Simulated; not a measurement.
# TiSe: a trial structure relaxed

Aim: relax TiSe from this start, structure reported for this formula (Pnma, No. 62), and see where it ends.

Computed with an electronic-structure code (DFT r2SCAN, scalar-relativistic, plane waves, PAW, unless a step's input says otherwise).

## (1) The starting structure

The structure is orthorhombic, space group Pnma (No. 62). The conventional cell has a = 6.462 Å, b = 3.494 Å, c = 6.222 Å, α = 90.00°, β = 90.00°, γ = 90.00°. Around Ti (site symmetry m) lie 6 Se at 2.52 to 2.78 Å. Se (site symmetry m) has 6 Ti at 2.52 to 2.78 Å as nearest neighbours.

Coordinates:

```cif
data_structure
_symmetry_space_group_name_H-M 'P 1'
_symmetry_Int_Tables_number 1
_cell_length_a 6.4620
_cell_length_b 3.4940
_cell_length_c 6.2220
_cell_angle_alpha 90.000
_cell_angle_beta 90.000
_cell_angle_gamma 90.000
_cell_volume 140.48
loop_
_atom_site_label
_atom_site_type_symbol
_atom_site_fract_x
_atom_site_fract_y
_atom_site_fract_z
_atom_site_occupancy
Ti1 Ti 0.01000 0.25000 0.81000 1
Ti2 Ti 0.49000 0.75000 0.31000 1
Ti3 Ti 0.51000 0.25000 0.69000 1
Ti4 Ti 0.99000 0.75000 0.19000 1
Se1 Se 0.22000 0.25000 0.42000 1
Se2 Se 0.28000 0.75000 0.92000 1
Se3 Se 0.72000 0.25000 0.08000 1
Se4 Se 0.78000 0.75000 0.58000 1
```

## (2) Quick check of gap, pressure and forces

File input.yaml:

```yaml
crystal:
  lattice:
    - [6.462, 0.0, 0.0]
    - [0.0, 3.494, 0.0]
    - [0.0, 0.0, 6.222]
  atoms:
    - { symbol: Ti, position: [0.01, 0.25, 0.81], spin: 1.0 }
    - { symbol: Ti, position: [0.49, 0.75, 0.31], spin: 1.0 }
    - { symbol: Ti, position: [0.51, 0.25, 0.69], spin: 1.0 }
    - { symbol: Ti, position: [0.99, 0.75, 0.19], spin: 1.0 }
    - { symbol: Se, position: [0.22, 0.25, 0.42] }
    - { symbol: Se, position: [0.28, 0.75, 0.92] }
    - { symbol: Se, position: [0.72, 0.25, 0.08] }
    - { symbol: Se, position: [0.78, 0.75, 0.58] }
basis:
  ecutwfc: 500
kpoints:
  mp_grid: { grid: [4, 6, 4] }
hamiltonian:
  xc: r2scan
scf:
  occupations: { method: gaussian, width: 0.1 }
  lower_state_search: "off"
output:
  forces: true
  stress: true
  eigenvalues: true
  populations: true
magnetization:
  spin_polarized: true
```

Started as:

```
dft run input.yaml --threads 4 --pin off --max-ram 8192MiB --backend cpu --events-out ev --progress --plain --runs-dir out
```

Output (excerpt; [...] marks lines left out):

```text
[...]
this state was not tested for a lower state beside it, because the mixer in use, unlike msr1, does not test its closes by its own steps (another_mixer; see scf.mixing.algorithm and scf.lower_state_search)
SCF converged after 20 iterations
Magnetization: 0.6941 μB (56.3470 up, 55.6530 down)
Absolute magnetization: 0.9649 μB (∫|ρ↑−ρ↓|, with the PAW one-centre terms)
Spin contamination: 0.0895 ħ² per cell (⟨S²⟩ above its minimum at these occupations)
[...]
Free energy (F): -31940.149236 eV
[...]
E sigma→0 (E₀):  -31940.140706 eV
Entropy (-TS):   -0.017061 eV (-2.133 meV/atom)
Fermi energy:    13.975582 eV
[...]
--- Forces (eV/Å), atoms counted from 1 ---
  atom   1  Ti    -0.25242782    -0.00000000    -0.29871433
  atom   2  Ti     0.25242782    -0.00000000    -0.29871433
  atom   3  Ti    -0.25242782     0.00000000     0.29871433
  atom   4  Ti     0.25242782     0.00000000     0.29871433
  atom   5  Se    -0.34652330    -0.00000000    -0.09060831
  atom   6  Se     0.34652330     0.00000000    -0.09060831
  atom   7  Se    -0.34652330    -0.00000000     0.09060831
  atom   8  Se     0.34652330    -0.00000000     0.09060831
[...]
--- Stress (GPa, compression-positive) ---
        0.570444       0.000000      -0.000000
        0.000000       0.432295       0.000000
       -0.000000       0.000000       0.673685
  P = ⅓ Tr σ = 0.5588 GPa (5.588 kbar)
--- Band table (eV; the first three rows and the last of 72) ---
[...]
--- Löwdin populations: 8 sites ---
  site symbol       q [e]    m [muB]
     0     Ti     11.4900     0.1841
     1     Ti     11.4900     0.1841
     2     Ti     11.4900     0.1841
     3     Ti     11.4900     0.1841
     4     Se     16.3673    -0.0107
     5     Se     16.3673    -0.0107
     6     Se     16.3673    -0.0107
     7     Se     16.3673    -0.0107
  spilling = 0.005097 (of n_electrons = 112.000000)
```

Run time: 68 s. Hardware: 4 threads of Arm Neoverse V1, shared host; peak memory 1.3 GiB.

Per atom:

```tsv
atom	moment in the atom's sphere (μB)	Löwdin electrons
Ti1	0.14	11.49
Ti2	0.14	11.49
Ti3	0.14	11.49
Ti4	0.14	11.49
Se5	-0.01	16.37
Se6	-0.01	16.37
Se7	-0.01	16.37
Se8	-0.01	16.37
```

The Löwdin counts miss 0.57 of the 112 electrons, which the atomic orbitals do not span, so they are no charges.

The probe gives pressure 0.6 GPa, largest force 0.39 eV/Å, gap on this mesh none (metal). The gap decides the next run's mesh: 6×10×6 points.

## (3) The relaxation

File input.yaml:

```yaml
crystal:
  lattice:
    - [6.462, 0.0, 0.0]
    - [0.0, 3.494, 0.0]
    - [0.0, 0.0, 6.222]
  atoms:
    - { symbol: Ti, position: [0.01, 0.25, 0.81], spin: 0.16 }
    - { symbol: Ti, position: [0.49, 0.75, 0.31], spin: 0.16 }
    - { symbol: Ti, position: [0.51, 0.25, 0.69], spin: 0.16 }
    - { symbol: Ti, position: [0.99, 0.75, 0.19], spin: 0.16 }
    - { symbol: Se, position: [0.22, 0.25, 0.42] }
    - { symbol: Se, position: [0.28, 0.75, 0.92] }
    - { symbol: Se, position: [0.72, 0.25, 0.08] }
    - { symbol: Se, position: [0.78, 0.75, 0.58] }
basis:
  ecutwfc: 500
kpoints:
  mp_grid: { grid: [6, 10, 6] }
hamiltonian:
  xc: r2scan
scf:
  occupations: { method: gaussian, width: 0.1 }
output:
  forces: true
  stress: true
  eigenvalues: true
  populations: true
magnetization:
  spin_polarized: true
relax:
  adjacent_minimum: "off"
  f_tol: 0.01
  max_steps: 80
  cell: { stress_tol: 0.05 }
```

Started as:

```
dft run input.yaml --threads 4 --pin off --max-ram 8192MiB --backend cpu --events-out ev --progress --plain --runs-dir out
```

Output:

```text
Warning: RAYON_NUM_THREADS=4 ignored (pool sized by the plan → 4); use --threads N
Engine: dft, aarch64-unknown-linux-gnu
Pseudopotentials: kind: paw
Pseudopotential: Ti, paw, valence charge 12, recommended cutoff 500 eV (meta_gga), Ti.paw
Pseudopotential: Se, paw, valence charge 16, recommended cutoff 500 eV (meta_gga), Se.paw
Functional definition: r2SCAN
  parameter k0 = 0.174
  parameter k1 = 0.065
  parameter a1 = 4.9479
  exchange = r2scan_x(k0 = k0, k1 = k1, a1 = a1)
  correlation = r2scan_c
Crystal: 8 atoms, lattice volume = 140.482 Å³
Basis set: ecut = 500 eV, 3577 PW (Γ), exchange–correlation on 192×108×192 points (64 copies of the dense FFT grid, shifted against one another)
Bands: 68, of which v1, the nominal top of the filled ones, is band 56 counted from 1 (55 counted from 0)
Symmetry: 8 space group operations
Space group: Pnma (ITA 62), of the structure as read, at distance tolerance 5.2e-5 Å
Magnetic group: BNS 62.441 (UNI 539), of the structure as read, at distance tolerance 5.2e-5 Å
k-points: 96 of 360
Non-local potential: Ti, projectors of the file, l = 0: 3, l = 1: 2, l = 2: 3, l = 3: 1
Non-local potential: Se, projectors of the file, l = 0: 2, l = 1: 2, l = 2: 3, l = 3: 1
PAW form: soft (Blöchl's): semilocal exchange-correlation on the pseudo side does not see the compensation charge
PAW frozen core: Ti, regenerated for the run's functional (the file was generated under x = pbe(κ = 0.804, μ = 0.2195149727645171), c = pbe(β = 0.06672455060314922))
PAW frozen core: Se, regenerated for the run's functional (the file was generated under x = pbe(κ = 0.804, μ = 0.2195149727645171), c = pbe(β = 0.06672455060314922))
PAW one-centre angular grid: Ti, 590 points (default); XC on 160 Gauss nodes
PAW one-centre angular grid: Se, 590 points (default); XC on 160 Gauss nodes
Initial density: superposition of atomic densities (chi_scale 0.1, normalization cell, long waves kept (reshape's long-wave potential 0.00 eV rms))
Starting moments: Σ|m| = 0.64 μB on 4 of 8 sites
Initial wavefunctions: pseudopotential atomic-orbital guess
Functional: x = r2scan, c = r2scan; τ floored in thin density (d = 2e-4 eV/Å³)
SCF iter   1: F=—  HF=-31938.352695 eV  |F-HF|=—  |Δ(HF+E_count)|=         —  Δρ=3.94e-2 (↑3.71e-2 ↓3.94e-2)  dr2=1.69e1  dr2_τ=6.50e-2  dr2_m=7.68e-3  M=0.350 μB ∫|m|=0.445 μB  β_m=0.66  ethr=3.10e-3  ⟨swp⟩=5.0  Hψ=46355  notcnv=0
Mixer restart at iter 1: flushing history
preconditioner: auto → Kerker (q_TF=auto, 2.627 Å⁻¹)  [metal: Δε(μ)=0.023 eV  Ē_g=7.444 eV  σ=0.100 eV  W_gap=0.13  n_scr=38 (ndim 8)  ℏωp=19.8 eV  f_vac=0.000  D(μ)=3.95/eV (n_scr^D=30)]
spin=Collinear: Kerker preconditioning applied to the charge; magnetization (m = ρ↑ − ρ↓) channel mixes plain (no charge-response kernel on spin).
SCF iter   2: F=—  HF=-31940.518862 eV  |F-HF|=—  |Δ(HF+E_count)|=    2.17e0  Δρ=2.49e-2 (↑2.43e-2 ↓2.49e-2)  dr2=7.85e0  dr2_τ=1.09e-2  dr2_m=2.29e-3  M=0.357 μB ∫|m|=0.439 μB  β_m=0.30  ethr=3.10e-3  ⟨swp⟩=2.0  Hψ=19595  notcnv=0  defer=800  κ⁻¹=1.0e0(r=1)
SCF iter   3: F=—  HF=-31940.340196 eV  |F-HF|=—  |Δ(HF+E_count)|=   1.79e-1  Δρ=1.18e-2 (↑1.16e-2 ↓1.18e-2)  dr2=1.48e0  dr2_τ=3.58e-3  dr2_m=1.35e-3  M=0.358 μB ∫|m|=0.446 μB  β_m=0.30  ethr=3.10e-3  ⟨swp⟩=3.1  Hψ=19282  notcnv=0  defer=800  κ⁻¹=1.6e-2(r=2)
SCF iter   4: F=—  HF=-31939.871864 eV  |F-HF|=—  |Δ(HF+E_count)|=   4.68e-1  Δρ=7.89e-3 (↑7.00e-3 ↓7.89e-3)  dr2=4.15e-1  dr2_τ=2.53e-3  dr2_m=1.46e-3  M=0.371 μB ∫|m|=0.483 μB  β_m=1.00  ethr=1.32e-3  ⟨swp⟩=2.1  Hψ=19034  notcnv=0  defer=1014  κ⁻¹=1.0e-2(r=3)
SCF iter   5: F=—  HF=-31940.149842 eV  |F-HF|=—  |Δ(HF+E_count)|=   2.78e-1  Δρ=3.29e-3 (↑3.20e-3 ↓3.29e-3)  dr2=5.86e-2  dr2_τ=4.90e-4  dr2_m=1.64e-4  M=0.411 μB ∫|m|=0.546 μB  β_m=1.00  ethr=3.71e-4  ⟨swp⟩=2.0  Hψ=20490  notcnv=0  defer=1014  κ⁻¹=4.0e-4(r=4)
SCF iter   6: F=—  HF=-31940.123388 eV  |F-HF|=—  |Δ(HF+E_count)|=         —  Δρ=2.17e-3 (↑2.17e-3 ↓1.41e-3)  dr2=2.01e-2  dr2_τ=2.39e-4  dr2_m=1.09e-3  M=0.542 μB ∫|m|=0.683 μB  β_m=1.00  ethr=5.23e-5  ⟨swp⟩=2.0  Hψ=24330  notcnv=0  defer=1014
Mixer restart at iter 6: flushing history
SCF iter   7: F=—  HF=-31940.132988 eV  |F-HF|=—  |Δ(HF+E_count)|=   9.60e-3  Δρ=1.68e-3 (↑1.68e-3 ↓1.16e-3)  dr2=1.37e-2  dr2_τ=8.61e-5  dr2_m=8.64e-4  M=0.613 μB ∫|m|=0.765 μB  β_m=1.00  ethr=1.79e-5  ⟨swp⟩=1.5  Hψ=13857  notcnv=0  defer=1012  κ⁻¹=1.0e0(r=1)
SCF iter   8: F=—  HF=-31940.140875 eV  |F-HF|=—  |Δ(HF+E_count)|=   7.89e-3  Δρ=6.80e-4 (↑6.80e-4 ↓5.73e-4)  dr2=2.90e-3  dr2_τ=1.62e-5  dr2_m=9.49e-5  M=0.808 μB ∫|m|=1.026 μB  β_m=1.00  ethr=1.22e-5  ⟨swp⟩=2.0  Hψ=25092  notcnv=0  defer=1020  κ⁻¹=1.3e-2(r=2)
SCF iter   9: F=—  HF=-31940.140460 eV  |F-HF|=—  |Δ(HF+E_count)|=   4.15e-4  Δρ=4.08e-4 (↑4.08e-4 ↓3.87e-4)  dr2=1.10e-3  dr2_τ=7.74e-6  dr2_m=1.98e-5  M=0.817 μB ∫|m|=1.071 μB  β_m=1.00  ethr=2.59e-6  ⟨swp⟩=2.0  Hψ=20119  notcnv=0  defer=981  κ⁻¹=9.4e-3(r=3)
SCF iter  10: F=—  HF=-31940.140919 eV  |F-HF|=—  |Δ(HF+E_count)|=   4.59e-4  Δρ=3.07e-4 (↑3.07e-4 ↓2.71e-4)  dr2=7.61e-5  dr2_τ=3.92e-6  dr2_m=8.43e-5  M=0.810 μB ∫|m|=1.088 μB  β_m=1.00  ethr=9.78e-7  ⟨swp⟩=2.0  Hψ=23957  notcnv=0  defer=980  κ⁻¹=2.7e-3(r=4)
SCF iter  11: F=—  HF=-31940.141785 eV  |F-HF|=—  |Δ(HF+E_count)|=   8.66e-4  Δρ=1.64e-4 (↑1.64e-4 ↓1.31e-4)  dr2=2.12e-5  dr2_τ=1.05e-6  dr2_m=2.25e-5  M=0.788 μB ∫|m|=1.044 μB  β_m=1.00  ethr=6.79e-8  ⟨swp⟩=3.0  Hψ=24617  notcnv=0  defer=980  κ⁻¹=8.7e-4(r=5)
SCF iter  12: F=—  HF=-31940.141750 eV  |F-HF|=—  |Δ(HF+E_count)|=   3.43e-5  Δρ=7.56e-5 (↑7.56e-5 ↓5.31e-5)  dr2=1.20e-5  dr2_τ=1.69e-7  dr2_m=1.88e-6  M=0.780 μB ∫|m|=1.021 μB  β_m=1.00  ethr=1.89e-8  ⟨swp⟩=3.0  Hψ=24837  notcnv=0  defer=980  κ⁻¹=1.7e-4(r=6)
SCF iter  13: F=—  HF=-31940.141686 eV  |F-HF|=—  |Δ(HF+E_count)|=   6.42e-5  Δρ=4.03e-5 (↑3.09e-5 ↓4.03e-5)  dr2=1.75e-6  dr2_τ=6.10e-8  dr2_m=1.06e-6  M=0.782 μB ∫|m|=1.020 μB  β_m=1.00  ethr=1.07e-8  ⟨swp⟩=2.8  Hψ=24408  notcnv=0  defer=980  κ⁻¹=3.8e-5(r=7)
SCF iter  14: F=—  HF=-31940.141703 eV  |F-HF|=—  |Δ(HF+E_count)|=   1.65e-5  Δρ=1.40e-5 (↑1.39e-5 ↓1.40e-5)  dr2=7.37e-7  dr2_τ=5.59e-9  dr2_m=5.82e-8  M=0.786 μB ∫|m|=1.027 μB  β_m=1.00  ethr=1.56e-9  ⟨swp⟩=3.0  Hψ=24616  notcnv=0  defer=980  κ⁻¹=1.0e-5(r=8)
SCF iter  15: F=—  HF=-31940.141705 eV  |F-HF|=—  |Δ(HF+E_count)|=   1.83e-6  Δρ=7.83e-6 (↑6.15e-6 ↓7.83e-6)  dr2=2.33e-7  dr2_τ=1.50e-9  dr2_m=2.15e-8  M=0.787 μB ∫|m|=1.028 μB  β_m=1.00  ethr=6.58e-10  ⟨swp⟩=2.0  Hψ=23900  notcnv=0  defer=980  κ⁻¹=5.2e-6(r=8)
SCF iter  16: F=—  HF=-31940.141704 eV  |F-HF|=—  |Δ(HF+E_count)|=   3.37e-8  Δρ=6.19e-6 (↑5.97e-6 ↓6.19e-6)  dr2=5.15e-8  dr2_τ=1.76e-9  dr2_m=3.27e-8  M=0.787 μB ∫|m|=1.029 μB  β_m=1.00  ethr=2.08e-10  ⟨swp⟩=2.0  Hψ=23889  notcnv=0  defer=980  κ⁻¹=7.4e-6(r=8)
SCF iter  17: F=—  HF=-31940.141704 eV  |F-HF|=—  |Δ(HF+E_count)|=   1.80e-7  Δρ=2.42e-6 (↑2.42e-6 ↓2.14e-6)  dr2=1.14e-8  dr2_τ=2.47e-10  dr2_m=1.52e-9  M=0.787 μB ∫|m|=1.029 μB  β_m=1.00  ethr=4.60e-11  ⟨swp⟩=2.3  Hψ=24055  notcnv=0  defer=980  κ⁻¹=2.8e-6(r=8)
SCF iter  18: F=—  HF=-31940.141704 eV  |F-HF|=—  |Δ(HF+E_count)|=   8.07e-9  Δρ=2.59e-6 (↑2.00e-6 ↓2.59e-6)  dr2=8.30e-9  dr2_τ=3.40e-10  dr2_m=3.97e-9  M=0.787 μB ∫|m|=1.028 μB  β_m=1.00  ethr=1.01e-11  ⟨swp⟩=8.0  Hψ=51223  notcnv=0  κ⁻¹=1.7e-5(r=8)
SCF iter  19: F=-31940.141704 eV  HF=-31940.141704 eV  |F-HF|=1.25e-8  |Δ(HF+E_count)|=   6.98e-8  Δρ=8.39e-7 (↑8.39e-7 ↓7.84e-7)  dr2=1.82e-9  dr2_τ=3.55e-11  dr2_m=3.00e-10  M=0.787 μB ∫|m|=1.028 μB  ethr=7.41e-12  ⟨swp⟩=3.0  Hψ=35377  notcnv=0
SCF 1 converged in 19 iterations: F = -31940.141704 eV  dr2 = 1.82e-9
relax step   1: F+E_penalty+E_count = -31940.14170439 eV  Δ(F+E_penalty+E_count) = +0.000e0 eV  max|allowed force component| = 3.537e-1 eV/Å  Δτ_max = 0.0000 Å  P = +0.625 GPa  Ω = 140.482 Å³  (19 SCF iters, dr2 threshold 1.00e-7 eV, accepted)
[... 21 lines left out ...]
relax step   2: F+E_penalty+E_count = -31940.17470553 eV  Δ(F+E_penalty+E_count) = -3.300e-2 eV  max|allowed force component| = 1.116e-1 eV/Å  Δτ_max = 0.0327 Å  P = +0.023 GPa  Ω = 140.357 Å³  energy of the carried Pulay correction = +4.398e-5 eV  (12 SCF iters, dr2 threshold 8.00e-7 eV, accepted)
[... 17 lines left out ...]
relax step   3: F+E_penalty+E_count = -31940.18248008 eV  Δ(F+E_penalty+E_count) = -7.775e-3 eV  max|allowed force component| = 2.097e-2 eV/Å  Δτ_max = 0.0106 Å  P = -0.037 GPa  Ω = 140.567 Å³  energy of the carried Pulay correction = -3.008e-5 eV  (10 SCF iters, dr2 threshold 8.00e-7 eV, accepted)
[... 15 lines left out ...]
relax step   4: F+E_penalty+E_count = -31940.18280269 eV  Δ(F+E_penalty+E_count) = -3.226e-4 eV  max|allowed force component| = 4.265e-3 eV/Å  Δτ_max = 0.0021 Å  P = +0.031 GPa  Ω = 140.477 Å³  energy of the carried Pulay correction = +1.784e-6 eV  (9 SCF iters, dr2 threshold 1.30e-7 eV, accepted)
[... 13 lines left out ...]
relax step   5: F+E_penalty+E_count = -31940.18279901 eV  Δ(F+E_penalty+E_count) = +3.673e-6 eV  max|allowed force component| = 4.254e-3 eV/Å  Δτ_max = 0.0000 Å  P = +0.031 GPa  Ω = 140.477 Å³  stress off target by 3.46e-2 GPa  SCF on the basis re-selected at this cell (its energy is not comparable with the rows above)  (8 SCF iters)
basis re-selected at this cell: Δ(F+E_penalty+E_count) = +3.673e-6 eV, ΔP = +0.000 GPa vs the last step (what re-selecting the basis moved, of the pressure what is left beyond the Pulay correction that the steps carried, after the strain that the cell walked since its last selection, with what the two solves' SCF thresholds leave and, on support functions, any second-order correction that the steps lacked; it is no measure of the basis error at this ecutwfc). This SCF's stress stands 3.46e-2 GPa from its target on what of the cell is left free (relax.cell.stress_tol is 5.00e-2 GPa) and its largest allowed force component is 4.25e-3 eV/Å (relax.f_tol is 1.00e-2 eV/Å): within both
SCF converged after 8 iterations
Stability not checked: this state was not tested for a lower state beside it, because the mixer in use, unlike msr1, does not test its closes by its own steps (another_mixer; see scf.mixing.algorithm and scf.lower_state_search)
Magnetization: 0.7513 μB (56.3757 up, 55.6243 down)
Absolute magnetization: 1.0394 μB (∫|ρ↑−ρ↓|, with the PAW one-centre terms)
Spin contamination: 0.1012 ħ² per cell (⟨S²⟩ above its minimum at these occupations)
Per-site moments (μB) at R_I (Å): [(0.15463724542138538, 1.0457676756436916), (0.15463724542138566, 1.0457676756436916), (0.15463724542138552, 1.045767675643691), (0.1546372454213855, 1.0457676756436916), (-0.005925169596129756, 1.045767675643691), (-0.0059251695961298695, 1.0457676756436916), (-0.005925169596129872, 1.0457676756436916), (-0.00592516959612961, 1.0457676756436916)]
Free energy (F): -31940.182799 eV
Harris-Foulkes:  -31940.182799 eV  (|F-HF|=4.00e-11)
Internal energy: -31940.166531 eV  (E = F + TS)
E sigma→0 (E₀):  -31940.174665 eV
Entropy (-TS):   -0.016268 eV (-2.033 meV/atom)
Fermi energy:    14.001638 eV
--- Per-component energies (eV) ---
  E_band       = -1966.227228
  E_kinetic    = 1579.698499
  E_local      = -11567.542606  (includes V_loc(G=0)·N_el)
  E_nonlocal   = -2346.542071
  E_hartree    = 5586.174967
  E_xc         = -772.601164
  E_vxc        = -964.039208  (∫ρ·V_xc dr)
  E_paw        = -11930.144844  (= ΣΔE_a)
  E_vpaw       = 102.969991  (= ΣTr[D̂ρ^β])
  E_aug_tail   = -0.000478  (compensation charges beyond the density's cutoff)
  E_vtau       = 56.878710  (kinetic-family band-sum trace: ∫τ·v_τ [+ j·A + Jᵃ·Aᵃ] dr)
  E_ewald      = -12481.135926
  E_core_change = -8.072910  (= ΣΔE_core)
  E_smearing   = -0.016268  (= −TS)
  E_closure    = -0.000000  (closes the sum)
  Σ components = -31940.182799   (vs F -31940.182799, Δ=0.00e0)
--- Forces (eV/Å), atoms counted from 1 ---
  atom   1  Ti    -0.00425421     0.00000000    -0.00043871
  atom   2  Ti     0.00425421    -0.00000000    -0.00043871
  atom   3  Ti    -0.00425421     0.00000000     0.00043871
  atom   4  Ti     0.00425421     0.00000000     0.00043871
  atom   5  Se    -0.00355615     0.00000000     0.00133649
  atom   6  Se     0.00355615     0.00000000     0.00133649
  atom   7  Se    -0.00355615    -0.00000000    -0.00133649
  atom   8  Se     0.00355615     0.00000000    -0.00133649
  max |Σ_I F_I| component: 1.52e-18 eV/Å
--- Stress (GPa, compression-positive) ---
        0.030615       0.000000       0.000000
        0.000000       0.034559      -0.000000
        0.000000      -0.000000       0.028037
  P = ⅓ Tr σ = 0.0311 GPa (0.311 kbar)
--- Band table (eV; the first three rows and the last of 192) ---
  k-point 0 ↑: bands = ["-45.7804", "-45.7706", "-45.7443", "-45.7351", "-35.4820", "-35.4819", "-35.4818", "-35.4815", "-35.4814", "-35.4813", "-35.4806", "-35.4804", "-35.4756", "-35.4747", "-35.4747", "-35.4742", "-35.4646", "-35.4646", "-35.4643", "-35.4639", "-35.4639", "-35.4637", "-35.4632", "-35.4629", "-21.0897", "-21.0877", "-21.0805", "-21.0725", "-21.0646", "-21.0307", "-20.9880", "-20.9750", "-20.9598", "-20.9148", "-20.8692", "-20.8629", "-2.1670", "-0.7944", "-0.6702", "-0.5471", "6.4649", "6.7730", "8.0264", "8.7993", "8.8340", "10.0318", "10.3004", "10.5544", "10.9658", "11.3932", "11.9287", "12.3062", "12.3658", "12.4155", "13.3904", "13.6207", "13.7927", "14.6202", "14.6777", "14.8669", "15.2443", "15.3127", "15.3860", "15.3883", "15.4626", "15.6736", "15.8849", "16.4225"]
[... 3 lines left out ...]
--- Relaxed structure (4 steps of the walk, 4 accepted, 1 SCFs on fresh bases) ---
  F+E_penalty+E_count = -31940.18279901 eV   max|allowed force component| = 4.254e-3 eV/Å   (the final SCF, on the basis selected at the relaxed cell)
  cell:  # Å, volume = 140.4767 Å³
    - [6.444817366560839, -5.3566984177328936e-33, 8.065966382755126e-20]
    - [-2.896364016025802e-33, 3.4946828072430236, -2.1196853972032406e-33]
    - [7.766394743655575e-20, -3.774665867601191e-33, 6.237145397624373]
  atoms:
    - { symbol: Ti, position: [0.0060306466131038825, 0.25000000000000006, 0.8077468639946886] }
    - { symbol: Ti, position: [0.4939693533868961, 0.7500000000000001, 0.30774686399468865] }
    - { symbol: Ti, position: [0.5060306466131038, 0.25000000000000006, 0.6922531360053114] }
    - { symbol: Ti, position: [0.9939693533868961, 0.7500000000000001, 0.19225313600531133] }
    - { symbol: Se, position: [0.21658768360754174, 0.25000000000000006, 0.41699598390737236] }
    - { symbol: Se, position: [0.2834123163924583, 0.7500000000000001, 0.9169959839073724] }
    - { symbol: Se, position: [0.7165876836075418, 0.25000000000000006, 0.08300401609262764] }
    - { symbol: Se, position: [0.7834123163924582, 0.7500000000000001, 0.5830040160926276] }
--- Löwdin populations: 8 sites ---
  site symbol       q [e]    m [muB]
     0     Ti     11.4877     0.1996
     1     Ti     11.4877     0.1996
     2     Ti     11.4877     0.1996
     3     Ti     11.4877     0.1996
     4     Se     16.3695    -0.0121
     5     Se     16.3695    -0.0121
     6     Se     16.3695    -0.0121
     7     Se     16.3695    -0.0121
  spilling = 0.005098 (of n_electrons = 112.000000)
```

Wall time 8.2 min (4 threads of Arm Neoverse V1, shared host); peak memory 2 GiB.

Step by step:

| step | E - E(step 1) (eV/cell) | largest force component (eV/Å) | pressure (GPa) | volume (Å³) |
| --- | --- | --- | --- | --- |
| 1 | 0.0000 | 0.3537 | 0.63 | 140.48 |
| 2 | -0.0330 | 0.1116 | 0.02 | 140.36 |
| 3 | -0.0408 | 0.0210 | -0.04 | 140.57 |
| 4 | -0.0411 | 0.0043 | 0.03 | 140.48 |
| 5 | -0.0411 | 0.0043 | 0.03 | 140.48 |

Step 1 is the start. Step 5 repeats the geometry before it on a plane-wave basis chosen anew for that cell, so its energy need not be comparable with the rows above.

|  | before | after | change |
| --- | --- | --- | --- |
| a (Å) | 6.462 | 6.445 | -0.3 % |
| b (Å) | 3.494 | 3.495 | 0.0 % |
| c (Å) | 6.222 | 6.237 | +0.2 % |
| volume (Å³/atom) | 17.56 | 17.56 | 0.0 % |
| shortest distance (Å) | 2.517 | 2.535 | +0.7 % |
| space group (0.01 Å) | Pnma | Pnma | same |

The run keeps the 8 symmetry operations of the start, so it could not have lowered the symmetry.

By site:

```tsv
atom	moment in the atom's sphere (μB)	Löwdin electrons
Ti1	0.15	11.49
Ti2	0.15	11.49
Ti3	0.15	11.49
Ti4	0.15	11.49
Se5	-0.01	16.37
Se6	-0.01	16.37
Se7	-0.01	16.37
Se8	-0.01	16.37
```

The Löwdin counts miss 0.57 of the 112 electrons, which the atomic orbitals do not span, so they are no charges.

(Part 1 of 2 ends here.)
